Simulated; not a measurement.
# ScRu: response to strain

Aim: deform ScRu (xy engineering shear strain of -3 %) and compute stress, forces and field gradients with LAPW, PAW and all-electron datasets made for the crystal.

Program: an electronic-structure code. Level of theory: DFT PBE, scalar-relativistic. These are calculated values, not measurements.

### Step 1. The system as given

It takes space group Pm-3m (No. 221, cubic). The conventional cell has a = 3.203 Å, b = 3.203 Å, c = 3.203 Å, α = 90.00°, β = 90.00°, γ = 90.00°. Sc (site symmetry m-3m) has 8 Ru at 2.77 Å as nearest neighbours. Ru (site symmetry m-3m) is surrounded by 8 Sc at 2.77 Å.

Coordinates:

```xyz
2
Lattice="3.2030 0.0000 0.0000 0.0000 3.2030 0.0000 0.0000 0.0000 3.2030" Properties=species:S:1:pos:R:3 pbc="T T T"
Sc    1.6015    1.6015    1.6015
Ru    0.0000    0.0000    0.0000
```

Atoms are numbered in the order of the input: Sc1, Ru2.

### Step 2. The deformed structure

Space group Pm-3m before, Cmmm after.

### Step 3. LAPW, all electrons

The input, input.yaml:

```yaml
crystal:
  lattice:
    - [3.203, -0.048045, 0.0]
    - [-0.048045, 3.203, 0.0]
    - [0.0, 0.0, 3.203]
  atoms:
    - { symbol: Sc, position: [0.5, 0.5, 0.5] }
    - { symbol: Ru, position: [0.0, 0.0, 0.0] }
kpoints:
  mp_grid: { grid: [10, 10, 10] }
scf:
  occupations: { method: fermi_dirac, width: 0.05 }
hamiltonian:
  xc: pbe
  pseudopotentials: { kind: all_electron, lapw: { basis_error: 0.00025 } }
output:
  forces: true
  stress: true
  eigenvalues: true
```

Log (excerpt; [...] marks lines left out):

```text
LAPW: plane waves up to 8.676 Å⁻¹, error target 2.5e-4 eV per atom; small_component_spin mean_spin; Sc in spheres of 1.347 Å, 17 of its electrons in bands, Dirac shells []; Ru in spheres of 1.399 Å, 26 of its electrons in bands, Dirac shells []
[...]
Pseudopotentials: kind: all_electron
Pseudopotential: Sc, LAPW, valence charge 17, Koelling and Harmon's equation, gaussian nucleus
Pseudopotential: Ru, LAPW, valence charge 26, Koelling and Harmon's equation, gaussian nucleus
Functional definition: PBE
[...]
Crystal: 2 atoms, lattice volume = 32.853 Å³
Basis set: ecut = 286.7728022124421 eV, 369 PW (Γ), exchange–correlation at level 2
Bands: 26, of which v1, the nominal top of the filled ones, is band 22 counted from 1 (21 counted from 0)
Symmetry: 8 space group operations
Space group: Cmmm (ITA 65), of the structure as read, at distance tolerance 3.2e-5 Å
k-points: 186 of 1000
[...]
SCF iter   1: F=—  HF=-144092.484308 eV  |F-HF|=—  |Δ(HF+E_count)|=         —  Δρ=4.92e-2  dr2=1.03e0  ethr=2.39e-3  ⟨swp⟩=2.0  Hψ=30684  notcnv=0
[...]
the basis was enlarged: its passes take 1.6 MiB over the memory plan, 1 of 1 planned eigensolver slots
[...]
SCF iter  10: F=-144091.746857 eV  HF=-144091.746857 eV  |F-HF|=1.25e-7  |Δ(HF+E_count)|=   1.48e-8  Δρ=1.19e-5  dr2=7.85e-8  ethr=2.05e-9  ⟨swp⟩=2.0  Hψ=14829  notcnv=0
[...]
SCF converged after 10 iterations
Free energy (F): -144091.746857 eV
[...]
E sigma→0 (E₀):  -144091.737108 eV
Entropy (-TS):   -0.019497 eV (-9.748 meV/atom)
Fermi energy:    17.336954 eV
[...]
--- Forces (eV/Å), atoms counted from 1 ---
  atom   1  Sc     0.00000000    -0.00000000    -0.00000000
  atom   2  Ru     0.00000000     0.00000000    -0.00000000
[...]
--- Stress (GPa, compression-positive) ---
        1.090398       1.424943      -0.000000
        1.424943       1.090398      -0.000000
       -0.000000      -0.000000       1.039833
  P = ⅓ Tr σ = 1.0735 GPa (10.735 kbar)
--- Band table (eV; the first three rows and the last of 186) ---
  k-point 0: bands = ["-363.8870", "-363.8861", "-363.8852", "-250.9961", "-250.9950", "-250.9444", "-250.9412", "-250.9401", "-54.1673", "-30.9536", "-24.1719", "-24.1638", "-24.1528", "-9.4925", "-9.4870", "-9.4814", "11.5708", "13.9482", "13.9573", "16.8837", "17.0032", "17.1382", [...]
[...]
```

Run time: 49 s. Hardware: 1 thread, shared host.

Result: pressure 1.07 GPa; no gap.

### Step 4. Frozen-core PAW

Edit input.yaml of step 3 so:

```diff
@@ -14,3 +14,3 @@
   xc: pbe
-  pseudopotentials: { kind: all_electron, lapw: { basis_error: 0.00025 } }
+  pseudopotentials: { kind: paw }
 output:
@@ -19 +19,2 @@
   eigenvalues: true
+  efg: { contact_densities: true }
```

Log (excerpt; [...] marks lines left out):

```text
Ru: output.efg is read without spin–orbit coupling, which moves field gradients at and beside such atoms by some per cent and up to a factor of two; PAW files take it under magnetization.noncollinear and magnetization.spin_orbit
[...]
Pseudopotentials: kind: paw
Pseudopotential: Sc, paw, valence charge 11, recommended cutoff 420 eV (normal)
Pseudopotential: Ru, paw, valence charge 16, recommended cutoff 420 eV (normal)
Functional definition: PBE
[...]
Crystal: 2 atoms, lattice volume = 32.853 Å³
Basis set: ecut = 420 eV, 639 PW (Γ), exchange–correlation on 48×48×48 points (8 copies of the dense FFT grid, shifted against one another)
Bands: 18, of which v1, the nominal top of the filled ones, is band 14 counted from 1 (13 counted from 0)
Symmetry: 8 space group operations
Space group: Cmmm (ITA 65), of the structure as read, at distance tolerance 3.2e-5 Å
k-points: 186 of 1000
[...]
  atom   1  Sc    -0.00000000     0.00000000     0.00000000
  atom   2  Ru     0.00000000     0.00000000    -0.00000000
[...]
--- Stress (GPa, compression-positive) ---
        1.093451       1.423216      -0.000000
        1.423216       1.093451      -0.000000
       -0.000000      -0.000000       1.043113
  P = ⅓ Tr σ = 1.0767 GPa (10.767 kbar)
--- PAW observables at the nuclei: V_zz in 10²¹ V/m², potentials from the cell's mean, atoms counted from 1 ---
  atom   1  Sc V_zz =    -0.051191   η = 0.5631   by run symmetry: allowed
            electrostatic potential = -2377.491174 V   contact ρ = 48563.246649 e/Å³
  atom   2  Ru V_zz =    -1.283027   η = 0.8795   by run symmetry: allowed
            electrostatic potential = -6798.374898 V   contact ρ = 719487.795690 e/Å³
--- Band table (eV; the first three rows and the last of 186) ---
  k-point 0: bands = ["-55.3298", "-32.1128", "-25.3357", "-25.3274", "-25.3160", "-10.6527", "-10.6471", "-10.6413", "10.4095", "12.7867", "12.7958", "15.7213", "15.8410", "15.9761", "19.3493", "19.3589", "21.2556", "21.3769"]
[...]
```

Wall time 6 s (1 thread, shared host).

This run gives: pressure 1.08 GPa; no gap; Vzz Sc1 -0.05 (η = 0.56), Ru2 -1.28 (η = 0.88) (10²¹ V/m²).

### Step 5. All-electron PAW on datasets made for the crystal

Edit input.yaml of step 4 so:

```diff
@@ -14,3 +14,3 @@
   xc: pbe
-  pseudopotentials: { kind: paw }
+  pseudopotentials: { kind: all_electron, datasets: crystal }
 output:
```

Log (excerpt; [...] marks lines left out):

```text
[...]
band count auto-derived: 21 (N_el = 27.0; filled up to band 14; 18 by the electrons, moments and atoms)
Ru: output.efg is read without spin–orbit coupling, which moves field gradients at and beside such atoms by some per cent and up to a factor of two; PAW files take it under magnetization.noncollinear and magnetization.spin_orbit
[...]
Pseudopotentials: kind: all_electron
Pseudopotential: Sc, paw, valence charge 11, recommended cutoff 260 eV (normal), Koelling and Harmon's equation, gaussian nucleus
Pseudopotential: Ru, paw, valence charge 16, recommended cutoff 260 eV (normal), Koelling and Harmon's equation, gaussian nucleus
Functional definition: PBE
[...]
Crystal: 2 atoms, lattice volume = 32.853 Å³
Basis set: ecut = 260 eV, 307 PW (Γ), exchange–correlation on 36×36×36 points (8 copies of the dense FFT grid, shifted against one another)
[...]
  atom   1  Sc    -0.00000000     0.00000000     0.00000000
  atom   2  Ru     0.00000000     0.00000000    -0.00000000
[...]
--- Stress (GPa, compression-positive) ---
        1.091207       1.424371      -0.000000
        1.424371       1.091207      -0.000000
       -0.000000      -0.000000       1.040539
  P = ⅓ Tr σ = 1.0743 GPa (10.743 kbar)
--- PAW observables at the nuclei: V_zz in 10²¹ V/m², potentials from the cell's mean, atoms counted from 1 ---
  atom   1  Sc V_zz =    -0.045549   η = 0.5169   by run symmetry: allowed
            electrostatic potential = -2377.417946 V   contact ρ = 48609.039100 e/Å³
  atom   2  Ru V_zz =    -1.312894   η = 0.8777   by run symmetry: allowed
            electrostatic potential = -6798.515843 V   contact ρ = 719523.231742 e/Å³
--- Band table (eV; the first three rows and the last of 186) ---
  k-point 0: bands = ["-54.1671", "-30.9536", "-24.1718", "-24.1636", "-24.1525", "-9.4925", "-9.4870", "-9.4813", "11.5708", "13.9482", "13.9573", "16.8838", "17.0034", "17.1384", "20.5120", "20.5216", "22.4177", "22.5391", "22.6777"]
[...]
```

Run time: 25 s. Hardware: 1 thread, shared host.

Result: pressure 1.07 GPa; no gap; Vzz Sc1 -0.05 (η = 0.52), Ru2 -1.31 (η = 0.88) (10²¹ V/m²).

### Step 6. Stress and forces compared

Stress (GPa, compression positive):

| method | xx | yy | zz | yz | xz | xy |
| --- | --- | --- | --- | --- | --- | --- |
| LAPW | 1.09 | 1.09 | 1.04 | 0.00 | 0.00 | 1.42 |
| PAW | 1.09 | 1.09 | 1.04 | 0.00 | 0.00 | 1.42 |
| crystal datasets | 1.09 | 1.09 | 1.04 | 0.00 | 0.00 | 1.42 |

| method | pressure (GPa) | Vzz Sc1 (10²¹ V/m²) | Vzz Ru2 (10²¹ V/m²) | SCF cycles, all passes | time |
| --- | --- | --- | --- | --- | --- |
| LAPW | 1.07 | – | – | 10 | 49 s |
| PAW | 1.08 | -0.05 | -1.28 | 6 | 6 s |
| crystal datasets | 1.07 | -0.05 | -1.31 | 10 | 25 s |

### Step 7. Outcome

| quantity | value |
| --- | --- |
| pressure | LAPW 1.07, PAW 1.08, crystal datasets 1.07 GPa |
| largest shear or deviatoric stress (LAPW) | 1.42 GPa |

**Reading.** The largest part of the stress beyond the pressure is 1.42 GPa in size, in the xy component; the atoms are carried along and not relaxed. No run of the undeformed cell stands beside it, so the pressure holds what the given cell had before the change. PAW: stress within 0.01 GPa of LAPW. Crystal datasets: stress within 0.01 GPa of LAPW.
